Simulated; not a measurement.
# Zn: uniaxial strain along a, part 3 of 4

How does Zn answer uniaxial strain along a between -3 and +3 %? At each strain the lengths of b and c and the atoms relax, the angles are held, within the symmetry that is left.

DFT r2SCAN, scalar-relativistic, plane waves, PAW. Earlier steps stand in the parts before.

### Step 4. The cell strained by -2.0 %

File input.yaml:

```yaml
crystal:
  lattice:
    - [2.5433535, 0.0, 0.0]
    - [-1.27167675, 2.2587977403, 0.0]
    - [0.0, 0.0, 5.0156594778]
  atoms:
    - { symbol: Zn, position: [0.3333701682, 0.6667145317, 0.25] }
    - { symbol: Zn, position: [0.6666298318, 0.3332854683, 0.75] }
basis:
  ecutwfc: 500
kpoints:
  mp_grid: { grid: [24, 24, 10] }
hamiltonian:
  xc: r2scan
scf:
  occupations: { method: gaussian, width: 0.1 }
output:
  forces: true
  stress: true
  eigenvalues: true
relax:
  adjacent_minimum: "off"
  f_tol: 0.008
  max_steps: 40
  cell: { stress_tol: 0.015, fix: [a, angles] }
```

The run is started by

```console
> dft run input.yaml --threads 1 --pin off --max-ram 2560MiB --backend cpu --events-out ev --progress --plain --runs-dir out
```

The log of the run:

```text
Warning: RAYON_NUM_THREADS=1 ignored (pool sized by the plan → 1); use --threads N
Engine: dft, aarch64-unknown-linux-gnu
Pseudopotentials: kind: paw
Pseudopotential: Zn, paw, valence charge 12, recommended cutoff 500 eV (meta_gga), Zn.paw
Functional definition: r2SCAN
  parameter k0 = 0.174
  parameter k1 = 0.065
  parameter a1 = 4.9479
  exchange = r2scan_x(k0 = k0, k1 = k1, a1 = a1)
  correlation = r2scan_c
Crystal: 2 atoms, lattice volume = 28.815 Å³
Basis set: ecut = 500 eV, 731 PW (Γ), exchange–correlation on 80×80×160 points (64 copies of the dense FFT grid, shifted against one another)
Bands: 16, of which v1, the nominal top of the filled ones, is band 12 counted from 1 (11 counted from 0)
Symmetry: 4 space group operations
Space group: P21/m (ITA 11), of the structure as read, at distance tolerance 3.1e-5 Å
k-points: 1740 of 5760
Non-local potential: Zn, projectors of the file, l = 0: 2, l = 1: 2, l = 2: 3, l = 3: 1
PAW form: soft (Blöchl's): semilocal exchange-correlation on the pseudo side does not see the compensation charge
PAW frozen core: Zn, regenerated for the run's functional (the file was generated under x = pbe(κ = 0.804, μ = 0.2195149727645171), c = pbe(β = 0.06672455060314922))
PAW one-centre angular grid: Zn, 590 points (default); XC on 261 of its mesh's 2673 points in the sphere
Initial density: superposition of atomic densities (neutral atoms: chi_scale 0, normalization atom), corrected by the library's trained network
Initial wavefunctions: pseudopotential atomic-orbital guess
Functional: x = r2scan, c = r2scan; τ floored in thin density (d = 2e-4 eV/Å³)
SCF iter   1: F=—  HF=-6651.350096 eV  |F-HF|=—  |Δ(HF+E_count)|=         —  Δρ=2.24e-2  dr2=7.13e-2  dr2_τ=2.58e-3  ethr=1.77e-3  ⟨swp⟩=5.0  Hψ=141910  notcnv=0
preconditioner: auto → none  [metal: Δε(μ)=0.015 eV  Ē_g=14.408 eV  σ=0.100 eV  W_gap=0.08  n_scr=4 (ndim 8)  ℏωp=33.9 eV  f_vac=0.000  D(μ)=0.32/eV (n_scr^D=2)  sad-step TF]
SCF iter   2: F=—  HF=-6651.339132 eV  |F-HF|=—  |Δ(HF+E_count)|=   1.10e-2  Δρ=1.31e-3  dr2=3.14e-4  dr2_τ=3.22e-4  ethr=2.97e-4  ⟨swp⟩=2.0  Hψ=69302  notcnv=0  defer=124
SCF iter   3: F=—  HF=-6651.336240 eV  |F-HF|=—  |Δ(HF+E_count)|=   2.89e-3  Δρ=2.66e-3  dr2=1.10e-3  dr2_τ=2.80e-6  ethr=1.31e-6  ⟨swp⟩=3.5  Hψ=65735  notcnv=0  defer=124
SCF iter   4: F=—  HF=-6651.335822 eV  |F-HF|=—  |Δ(HF+E_count)|=   4.18e-4  Δρ=1.75e-4  dr2=2.83e-6  dr2_τ=1.88e-7  ethr=1.31e-6  ⟨swp⟩=2.0  Hψ=48624  notcnv=0  defer=124
SCF iter   5: F=—  HF=-6651.335833 eV  |F-HF|=—  |Δ(HF+E_count)|=   1.15e-5  Δρ=5.39e-5  dr2=4.71e-7  dr2_τ=4.43e-9  ethr=1.18e-8  ⟨swp⟩=2.1  Hψ=49445  notcnv=0  defer=124
SCF iter   6: F=-6651.335835 eV  HF=-6651.335835 eV  |F-HF|=2.81e-9  |Δ(HF+E_count)|=   1.18e-6  Δρ=1.86e-5  dr2=6.33e-8  dr2_τ=1.91e-10  ethr=4.17e-10  ⟨swp⟩=6.5  Hψ=147545  notcnv=0
SCF 1 converged in 6 iterations: F = -6651.335835 eV  dr2 = 6.33e-8
relax step   1: F+E_penalty+E_count = -6651.33583458 eV  Δ(F+E_penalty+E_count) = +0.000e0 eV  max|allowed force component| = 4.829e-4 eV/Å  Δτ_max = 0.0000 Å  P = +1.518 GPa  Ω = 28.815 Å³  fix = [a, alpha, beta, gamma]  reactions: a +4.808 GPa; gamma +0.051 GPa/rad  (6 SCF iters, dr2 threshold 1.00e-7 eV, accepted)
Crystal: 2 atoms, lattice volume = 28.784 Å³
Initial density: handed on by an earlier stage of this run
Initial wavefunctions: those handed on with the density
iter 1 solved again at ethr=8.48e-9 eV; its pass at ethr=3.10e-3 eV (dr2=2.03e-6 eV) is discarded
SCF iter   1: F=—  HF=-6651.335839 eV  |F-HF|=—  |Δ(HF+E_count)|=         —  Δρ=9.15e-5  dr2=1.98e-6  dr2_τ=5.15e-6  ethr=8.48e-9  ⟨swp⟩=2.6  Hψ=173851  notcnv=0
preconditioner: auto → none  [metal: Δε(μ)=0.003 eV  Ē_g=14.188 eV  σ=0.100 eV  W_gap=0.02  n_scr=4 (ndim 8)  ℏωp=33.9 eV  f_vac=0.000  D(μ)=0.31/eV (n_scr^D=2)]
SCF iter   2: F=—  HF=-6651.335861 eV  |F-HF|=—  |Δ(HF+E_count)|=   2.17e-5  Δρ=5.59e-5  dr2=4.59e-7  dr2_τ=7.18e-9  ethr=8.27e-9  ⟨swp⟩=2.0  Hψ=48794  notcnv=0
SCF iter   3: F=—  HF=-6651.335861 eV  |F-HF|=—  |Δ(HF+E_count)|=   1.98e-7  Δρ=1.70e-5  dr2=6.19e-8  dr2_τ=3.21e-10  ethr=1.91e-9  ⟨swp⟩=2.0  Hψ=46237  notcnv=0
SCF iter   4: F=-6651.335861 eV  HF=-6651.335861 eV  |F-HF|=8.69e-9  |Δ(HF+E_count)|=   3.61e-8  Δρ=7.85e-6  dr2=9.53e-9  dr2_τ=2.05e-10  ethr=2.22e-10  ⟨swp⟩=4.3  Hψ=100769  notcnv=0
SCF 2 converged in 4 iterations: F = -6651.335861 eV  dr2 = 9.53e-9
relax step   2: F+E_penalty+E_count = -6651.33586081 eV  Δ(F+E_penalty+E_count) = -2.624e-5 eV  max|allowed force component| = 1.785e-4 eV/Å  Δτ_max = 0.0003 Å  P = +1.597 GPa  Ω = 28.784 Å³  energy of the carried Pulay correction = +9.585e-6 eV  fix = [a, alpha, beta, gamma]  reactions: a +4.875 GPa; gamma +0.035 GPa/rad  (4 SCF iters, dr2 threshold 5.33e-8 eV, accepted)
Crystal: 2 atoms, lattice volume = 28.768 Å³
iter 1 solved again at ethr=3.32e-9 eV; its pass at ethr=3.10e-3 eV (dr2=7.96e-7 eV) is discarded
SCF iter   1: F=—  HF=-6651.335862 eV  |F-HF|=—  |Δ(HF+E_count)|=         —  Δρ=5.48e-5  dr2=7.79e-7  dr2_τ=1.67e-6  ethr=3.32e-9  ⟨swp⟩=2.3  Hψ=170174  notcnv=0
preconditioner: auto → none  [metal: Δε(μ)=0.002 eV  Ē_g=14.193 eV  σ=0.100 eV  W_gap=0.01  n_scr=4 (ndim 8)  ℏωp=33.9 eV  f_vac=0.000  D(μ)=0.31/eV (n_scr^D=2)]
SCF iter   2: F=—  HF=-6651.335868 eV  |F-HF|=—  |Δ(HF+E_count)|=   6.76e-6  Δρ=3.26e-5  dr2=1.49e-7  dr2_τ=2.48e-9  ethr=3.25e-9  ⟨swp⟩=2.0  Hψ=48784  notcnv=0
SCF iter   3: F=—  HF=-6651.335868 eV  |F-HF|=—  |Δ(HF+E_count)|=   5.48e-8  Δρ=1.07e-5  dr2=2.32e-8  dr2_τ=1.83e-10  ethr=6.20e-10  ⟨swp⟩=2.0  Hψ=46908  notcnv=0
SCF iter   4: F=-6651.335868 eV  HF=-6651.335868 eV  |F-HF|=4.63e-9  |Δ(HF+E_count)|=   1.70e-8  Δρ=5.29e-6  dr2=3.93e-9  dr2_τ=8.43e-11  ethr=2.02e-11  ⟨swp⟩=4.7  Hψ=108073  notcnv=0
SCF 3 converged in 4 iterations: F = -6651.335868 eV  dr2 = 3.93e-9
relax step   3: F+E_penalty+E_count = -6651.33586836 eV  Δ(F+E_penalty+E_count) = -7.542e-6 eV  max|allowed force component| = 2.537e-5 eV/Å  Δτ_max = 0.0002 Å  P = +1.638 GPa  Ω = 28.768 Å³  energy of the carried Pulay correction = +1.485e-5 eV  fix = [a, alpha, beta, gamma]  reactions: a +4.911 GPa; gamma +0.027 GPa/rad  (4 SCF iters, dr2 threshold 4.86e-9 eV, accepted)
Initial wavefunctions: pseudopotential atomic-orbital guess (no wavefunctions were taken with the density)
iter 1 solved again at ethr=1.30e-9 eV; its pass at ethr=3.10e-3 eV (dr2=3.11e-7 eV) is discarded
SCF iter   1: F=—  HF=-6651.335854 eV  |F-HF|=—  |Δ(HF+E_count)|=         —  Δρ=4.83e-6  dr2=3.56e-9  dr2_τ=5.14e-10  ethr=1.30e-9  ⟨swp⟩=4.2  Hψ=240511  notcnv=0
SCF iter   2: F=—  HF=-6651.335854 eV  |F-HF|=—  |Δ(HF+E_count)|=   3.72e-8  Δρ=3.06e-6  dr2=1.70e-9  dr2_τ=3.55e-11  ethr=1.48e-11  ⟨swp⟩=2.0  Hψ=48744  notcnv=0
SCF iter   3: F=—  HF=-6651.335854 eV  |F-HF|=—  |Δ(HF+E_count)|=   1.46e-9  Δρ=1.83e-6  dr2=3.83e-10  dr2_τ=8.37e-12  ethr=7.08e-12  ⟨swp⟩=2.0  Hψ=48745  notcnv=0
SCF iter   4: F=—  HF=-6651.335854 eV  |F-HF|=—  |Δ(HF+E_count)|=  3.32e-10  Δρ=4.62e-7  dr2=2.34e-11  dr2_τ=5.15e-13  ethr=1.60e-12  ⟨swp⟩=2.0  Hψ=48748  notcnv=0
SCF iter   5: F=-6651.335854 eV  HF=-6651.335854 eV  |F-HF|=1.82e-12  |Δ(HF+E_count)|=  6.91e-11  Δρ=2.22e-8  dr2=9.11e-14  dr2_τ=4.29e-15  ethr=1.00e-12  ⟨swp⟩=4.5  Hψ=138196  notcnv=0
SCF 4 converged in 5 iterations: F = -6651.335854 eV  dr2 = 9.11e-14
relax step   4: F+E_penalty+E_count = -6651.33585410 eV  Δ(F+E_penalty+E_count) = +1.425e-5 eV  max|allowed force component| = 2.668e-5 eV/Å  Δτ_max = 0.0000 Å  P = +1.637 GPa  Ω = 28.768 Å³  fix = [a, alpha, beta, gamma]  reactions: a +4.910 GPa; gamma +0.027 GPa/rad  stress off target by 4.19e-3 GPa on what of the cell is left free  SCF on the basis re-selected at this cell (its energy is not comparable with the rows above)  (5 SCF iters)
basis re-selected at this cell: Δ(F+E_penalty+E_count) = +1.425e-5 eV, ΔP = -0.001 GPa vs the last step (what re-selecting the basis moved, of the pressure what is left beyond the Pulay correction that the steps carried, after the strain that the cell walked since its last selection, with what the two solves' SCF thresholds leave and, on support functions, any second-order correction that the steps lacked; it is no measure of the basis error at this ecutwfc). This SCF's stress stands 4.19e-3 GPa from its target on what of the cell is left free (relax.cell.stress_tol is 1.50e-2 GPa) and its largest allowed force component is 2.67e-5 eV/Å (relax.f_tol is 8.00e-3 eV/Å): within both
SCF converged after 5 iterations
Free energy (F): -6651.335854 eV
Harris-Foulkes:  -6651.335854 eV  (|F-HF|=1.82e-12)
Internal energy: -6651.334320 eV  (E = F + TS)
E sigma→0 (E₀):  -6651.335087 eV
Entropy (-TS):   -0.001535 eV (-0.767 meV/atom)
Fermi energy:    11.635946 eV
--- Per-component energies (eV) ---
  E_band       = 103.682053
  E_kinetic    = 261.976579
  E_local      = -3022.154384  (includes V_loc(G=0)·N_el)
  E_nonlocal   = 1226.256558
  E_hartree    = 1273.574916
  E_xc         = -249.962273
  E_vxc        = -110.677079  (∫ρ·V_xc dr)
  E_paw        = -3690.980711  (= ΣΔE_a)
  E_vpaw       = -805.321781  (= ΣTr[D̂ρ^β])
  E_aug_tail   = -0.000080  (compensation charges beyond the density's cutoff)
  E_vtau       = 6.452409  (kinetic-family band-sum trace: ∫τ·v_τ [+ j·A + Jᵃ·Aᵃ] dr)
  E_ewald      = -2449.679689
  E_core_change = -0.365237  (= ΣΔE_core)
  E_smearing   = -0.001535  (= −TS)
  E_closure    = -0.000000  (closes the sum)
  Σ components = -6651.335854   (vs F -6651.335854, Δ=0.00e0)
--- Forces (eV/Å), atoms counted from 1 ---
  atom   1  Zn     0.00000052    -0.00002668     0.00000000
  atom   2  Zn    -0.00000052     0.00002668     0.00000000
  max |Σ_I F_I| component: 0.00e0 eV/Å
--- Stress (GPa, compression-positive) ---
        4.921859      -0.021149       0.000000
       -0.021149      -0.007746       0.000000
        0.000000       0.000000      -0.002703
  P = ⅓ Tr σ = 1.6371 GPa (16.371 kbar)
--- Band table (eV; the first three rows and the last of 1740) ---
  k-point 0: bands = ["0.4191", "2.4179", "3.3015", "3.5672", "3.6159", "3.6937", "3.7363", "4.1053", "4.1305", "4.2904", "4.3110", "7.4782", "8.1241", "24.8742", "28.8534", "31.3460"]
  k-point 1: bands = ["0.4794", "2.4047", "3.3047", "3.5672", "3.6137", "3.6934", "3.7342", "4.1110", "4.1363", "4.2869", "4.3076", "6.5392", "9.2039", "23.7861", "30.0031", "31.4139"]
  k-point 2: bands = ["0.6573", "2.3574", "3.3177", "3.5676", "3.6076", "3.6931", "3.7284", "4.1272", "4.1525", "4.2765", "4.2976", "5.4956", "10.6770", "21.8343", "31.4854", "32.1770"]
  k-point 1739: bands = ["2.7550", "2.7550", "3.1387", "3.1387", "4.0391", "4.0391", "4.2489", "4.2489", "4.5768", "4.5768", "9.7322", "9.7322", "12.4922", "12.4922", "22.3190", "22.3190"]
--- Relaxed structure (3 steps of the walk, 3 accepted, 1 SCFs on fresh bases) ---
  F+E_penalty+E_count = -6651.33585410 eV   max|allowed force component| = 2.668e-5 eV/Å   (the final SCF, on the basis selected at the relaxed cell)
  cell:  # Å, volume = 28.7682 Å³
    - [2.5433534795910124, 0.00032220264994013096, 0.0]
    - [-1.2713905858583507, 2.2576203683080482, 0.0]
    - [0.0, 0.0, 5.009839363918543]
  atoms:
    - { symbol: Zn, position: [0.33343398786074335, 0.6669053809184047, 0.24999999999999997] }
    - { symbol: Zn, position: [0.6665660121392567, 0.33309461908159516, 0.7499999999999999] }
```

Wall time 7.1 min (1 thread of Arm Neoverse V1, shared host); peak memory 1.2 GiB.

The steps of the relaxation:

| step | energy from step 1 (eV/cell) | largest force component (eV/Å) | pressure (GPa) | volume (Å³) |
| --- | --- | --- | --- | --- |
| 1 | 0.0000 | 0.0005 | 1.52 | 28.81 |
| 2 | 0.0000 | 0.0002 | 1.60 | 28.78 |
| 3 | 0.0000 | 0.0000 | 1.64 | 28.77 |
| 4 | 0.0000 | 0.0000 | 1.64 | 28.77 |

Step 1 is the start. Step 4 repeats the geometry before it on a plane-wave basis chosen anew for that cell, so its energy need not be comparable with the rows above.

Lengths and angles in the start's conventional setting:

|  | before | after | change |
| --- | --- | --- | --- |
| a (Å) | 2.543 | 2.543 | 0.0 % |
| b (Å) | 4.518 | 4.516 | 0.0 % |
| c (Å) | 5.016 | 5.010 | -0.1 % |
| γ (°) | 90.00 | 89.99 | 0.0 % |
| volume (Å³/atom) | 14.41 | 14.38 | -0.2 % |
| shortest distance (Å) | 2.543 | 2.543 | 0.0 % |
| space group (0.01 Å) | Cmcm | Cmcm | same |

### Step 5. At +2.0 %

File input.yaml:

```yaml
crystal:
  lattice:
    - [2.6471638469, 0.0, 0.0]
    - [-1.3235819235, 2.2363221409, 0.0]
    - [0.0, 0.0, 4.9657524183]
  atoms:
    - { symbol: Zn, position: [0.3333333333, 0.6666666667, 0.25] }
    - { symbol: Zn, position: [0.6666666667, 0.3333333333, 0.75] }
basis:
  ecutwfc: 500
kpoints:
  mp_grid: { grid: [24, 24, 10] }
hamiltonian:
  xc: r2scan
scf:
  occupations: { method: gaussian, width: 0.1 }
output:
  forces: true
  stress: true
  eigenvalues: true
relax:
  adjacent_minimum: "off"
  f_tol: 0.008
  max_steps: 40
  cell: { stress_tol: 0.015, fix: [a, angles] }
```

The run is started by

```console
> dft run input.yaml --threads 1 --pin off --max-ram 2560MiB --backend cpu --events-out ev --progress --plain --runs-dir out
```

The log of the run:

```text
Warning: crystal.symmetry: narrowed to the stabiliser of the fixed cell quantities (relax.cell.fix) — unitary ops 8 → 4. The narrowing is safe, since a smaller group never makes results wrong: the run goes on under it, on as many k-points as the starting group would need, or more. Excluded: 4 operations that would move a fixed cell quantity at a test strain (relax.cell.fix fixes a, alpha, beta, gamma). The cell can leave their symmetry as it relaxes.
Warning: RAYON_NUM_THREADS=1 ignored (pool sized by the plan → 1); use --threads N
[... 9 set-up lines as earlier in the session ...]
Crystal: 2 atoms, lattice volume = 29.397 Å³
Basis set: ecut = 500 eV, 747 PW (Γ), exchange–correlation on 80×80×160 points (64 copies of the dense FFT grid, shifted against one another)
Bands: 16, of which v1, the nominal top of the filled ones, is band 12 counted from 1 (11 counted from 0)
[... 1 set-up line as earlier in the session ...]
k-points: 1740 of 5760
[... 7 set-up lines as earlier in the session ...]
SCF iter   1: F=—  HF=-6651.354806 eV  |F-HF|=—  |Δ(HF+E_count)|=         —  Δρ=2.26e-2  dr2=7.40e-2  dr2_τ=2.34e-3  ethr=1.77e-3  ⟨swp⟩=5.0  Hψ=143608  notcnv=0
preconditioner: auto → none  [metal: Δε(μ)=0.006 eV  Ē_g=14.226 eV  σ=0.100 eV  W_gap=0.03  n_scr=4 (ndim 8)  ℏωp=33.6 eV  f_vac=0.000  D(μ)=0.32/eV (n_scr^D=2)  sad-step TF]
SCF iter   2: F=—  HF=-6651.342463 eV  |F-HF|=—  |Δ(HF+E_count)|=   1.23e-2  Δρ=1.29e-3  dr2=2.74e-4  dr2_τ=3.39e-4  ethr=3.08e-4  ⟨swp⟩=2.1  Hψ=69426  notcnv=0  defer=109
SCF iter   3: F=—  HF=-6651.339319 eV  |F-HF|=—  |Δ(HF+E_count)|=   3.14e-3  Δρ=2.68e-3  dr2=1.12e-3  dr2_τ=3.05e-6  ethr=1.14e-6  ⟨swp⟩=3.5  Hψ=66855  notcnv=0  defer=109
SCF iter   4: F=—  HF=-6651.338900 eV  |F-HF|=—  |Δ(HF+E_count)|=   4.19e-4  Δρ=1.90e-4  dr2=3.66e-6  dr2_τ=1.88e-7  ethr=1.14e-6  ⟨swp⟩=2.0  Hψ=48641  notcnv=0  defer=109
SCF iter   5: F=—  HF=-6651.338914 eV  |F-HF|=—  |Δ(HF+E_count)|=   1.33e-5  Δρ=5.50e-5  dr2=5.43e-7  dr2_τ=4.20e-9  ethr=1.52e-8  ⟨swp⟩=2.0  Hψ=48978  notcnv=0  defer=109
SCF iter   6: F=-6651.338915 eV  HF=-6651.338915 eV  |F-HF|=1.06e-8  |Δ(HF+E_count)|=   1.12e-6  Δρ=1.66e-5  dr2=5.11e-8  dr2_τ=1.85e-10  ethr=4.17e-10  ⟨swp⟩=6.5  Hψ=146963  notcnv=0
SCF 1 converged in 6 iterations: F = -6651.338915 eV  dr2 = 5.11e-8
relax step   1: F+E_penalty+E_count = -6651.33891490 eV  Δ(F+E_penalty+E_count) = +0.000e0 eV  max|allowed force component| = 1.430e-4 eV/Å  Δτ_max = 0.0000 Å  P = -1.152 GPa  Ω = 29.397 Å³  fix = [a, alpha, beta, gamma]  reactions: a -3.573 GPa; gamma -0.265 GPa/rad  (6 SCF iters, dr2 threshold 1.00e-7 eV, accepted)
Crystal: 2 atoms, lattice volume = 29.347 Å³
Basis set: ecut = 500 eV, 739 PW (Γ), exchange–correlation on 80×80×160 points (64 copies of the dense FFT grid, shifted against one another)
[... 2 set-up lines as earlier in the session ...]
iter 1 solved again at ethr=1.56e-7 eV; its pass at ethr=3.10e-3 eV (dr2=3.74e-5 eV) is discarded
SCF iter   1: F=—  HF=-6651.339285 eV  |F-HF|=—  |Δ(HF+E_count)|=         —  Δρ=3.22e-4  dr2=3.90e-5  dr2_τ=6.29e-5  ethr=1.56e-7  ⟨swp⟩=2.8  Hψ=179571  notcnv=0
preconditioner: auto → none  [metal: Δε(μ)=0.010 eV  Ē_g=13.998 eV  σ=0.100 eV  W_gap=0.06  n_scr=4 (ndim 8)  ℏωp=33.6 eV  f_vac=0.000  D(μ)=0.33/eV (n_scr^D=2)]
SCF iter   2: F=—  HF=-6651.339500 eV  |F-HF|=—  |Δ(HF+E_count)|=   2.14e-4  Δρ=1.26e-4  dr2=2.09e-6  dr2_τ=5.86e-8  ethr=1.56e-7  ⟨swp⟩=2.0  Hψ=48562  notcnv=0
SCF iter   3: F=—  HF=-6651.339501 eV  |F-HF|=—  |Δ(HF+E_count)|=   1.14e-6  Δρ=4.41e-5  dr2=4.27e-7  dr2_τ=8.75e-9  ethr=8.33e-10  ⟨swp⟩=7.1  Hψ=179378  notcnv=0
SCF iter   4: F=-6651.339501 eV  HF=-6651.339501 eV  |F-HF|=1.02e-7  |Δ(HF+E_count)|=   2.36e-7  Δρ=3.40e-5  dr2=1.48e-7  dr2_τ=2.02e-9  ethr=8.33e-10  ⟨swp⟩=5.9  Hψ=149252  notcnv=0
SCF 2 converged in 4 iterations: F = -6651.339501 eV  dr2 = 1.48e-7
relax step   2: F+E_penalty+E_count = -6651.33950113 eV  Δ(F+E_penalty+E_count) = -5.862e-4 eV  max|allowed force component| = 4.688e-4 eV/Å  Δτ_max = 0.0003 Å  P = -1.161 GPa  Ω = 29.347 Å³  energy of the carried Pulay correction = +1.915e-5 eV  fix = [a, alpha, beta, gamma]  reactions: a -3.462 GPa; gamma -0.310 GPa/rad  (4 SCF iters, dr2 threshold 2.00e-7 eV, accepted)
Crystal: 2 atoms, lattice volume = 29.056 Å³
Basis set: ecut = 500 eV, 733 PW (Γ), exchange–correlation on 80×80×160 points (64 copies of the dense FFT grid, shifted against one another)
iter 1 solved again at ethr=2.47e-6 eV; its pass at ethr=3.10e-3 eV (dr2=5.92e-4 eV) is discarded
SCF iter   1: F=—  HF=-6651.336859 eV  |F-HF|=—  |Δ(HF+E_count)|=         —  Δρ=1.25e-3  dr2=5.54e-4  dr2_τ=8.31e-4  ethr=2.47e-6  ⟨swp⟩=2.0  Hψ=201551  notcnv=0
preconditioner: auto → none  [metal: Δε(μ)=0.005 eV  Ē_g=14.043 eV  σ=0.100 eV  W_gap=0.03  n_scr=4 (ndim 8)  ℏωp=33.7 eV  f_vac=0.000  D(μ)=0.31/eV (n_scr^D=2)]
SCF iter   2: F=—  HF=-6651.340052 eV  |F-HF|=—  |Δ(HF+E_count)|=   3.19e-3  Δρ=5.67e-4  dr2=4.11e-5  dr2_τ=9.81e-7  ethr=2.31e-6  ⟨swp⟩=2.0  Hψ=48655  notcnv=0
SCF iter   3: F=—  HF=-6651.340052 eV  |F-HF|=—  |Δ(HF+E_count)|=   1.51e-7  Δρ=1.89e-4  dr2=8.41e-6  dr2_τ=1.69e-7  ethr=1.71e-7  ⟨swp⟩=2.0  Hψ=48745  notcnv=0
SCF iter   4: F=—  HF=-6651.340056 eV  |F-HF|=—  |Δ(HF+E_count)|=   3.25e-6  Δρ=9.64e-5  dr2=1.79e-6  dr2_τ=2.55e-8  ethr=3.51e-8  ⟨swp⟩=2.0  Hψ=47492  notcnv=0
SCF iter   5: F=—  HF=-6651.340058 eV  |F-HF|=—  |Δ(HF+E_count)|=   2.81e-6  Δρ=2.97e-5  dr2=2.13e-7  dr2_τ=2.10e-9  ethr=7.47e-9  ⟨swp⟩=2.0  Hψ=48524  notcnv=0
SCF iter   6: F=-6651.340059 eV  HF=-6651.340059 eV  |F-HF|=9.90e-9  |Δ(HF+E_count)|=   2.79e-7  Δρ=7.63e-6  dr2=2.06e-8  dr2_τ=1.08e-10  ethr=8.33e-10  ⟨swp⟩=6.1  Hψ=152666  notcnv=0
SCF 3 converged in 6 iterations: F = -6651.340059 eV  dr2 = 2.06e-8
relax step   3: F+E_penalty+E_count = -6651.34005866 eV  Δ(F+E_penalty+E_count) = -5.575e-4 eV  max|allowed force component| = 7.160e-4 eV/Å  Δτ_max = 0.0017 Å  P = -0.745 GPa  Ω = 29.056 Å³  energy of the carried Pulay correction = +1.204e-4 eV  fix = [a, alpha, beta, gamma]  reactions: a -2.739 GPa; gamma -0.512 GPa/rad  (6 SCF iters, dr2 threshold 2.00e-7 eV, accepted)
Crystal: 2 atoms, lattice volume = 29.180 Å³
iter 1 solved again at ethr=2.94e-7 eV; its pass at ethr=3.10e-3 eV (dr2=7.05e-5 eV) is discarded
SCF iter   1: F=—  HF=-6651.339775 eV  |F-HF|=—  |Δ(HF+E_count)|=         —  Δρ=4.60e-4  dr2=6.06e-5  dr2_τ=9.01e-5  ethr=2.94e-7  ⟨swp⟩=3.3  Hψ=195921  notcnv=0
preconditioner: auto → none  [metal: Δε(μ)=0.015 eV  Ē_g=14.032 eV  σ=0.100 eV  W_gap=0.08  n_scr=4 (ndim 8)  ℏωp=33.7 eV  f_vac=0.000  D(μ)=0.30/eV (n_scr^D=2)]
SCF iter   2: F=—  HF=-6651.340156 eV  |F-HF|=—  |Δ(HF+E_count)|=   3.81e-4  Δρ=2.29e-4  dr2=6.99e-6  dr2_τ=1.55e-7  ethr=2.52e-7  ⟨swp⟩=2.0  Hψ=48777  notcnv=0
SCF iter   3: F=—  HF=-6651.340152 eV  |F-HF|=—  |Δ(HF+E_count)|=   3.52e-6  Δρ=5.42e-5  dr2=6.95e-7  dr2_τ=1.27e-8  ethr=2.91e-8  ⟨swp⟩=2.0  Hψ=48409  notcnv=0
```

Run time: 7.6 min. Hardware: 1 thread of Arm Neoverse V1, shared host.

The run hit its time limit, so its numbers aren't used.

(Continued in part 4 of 4.)
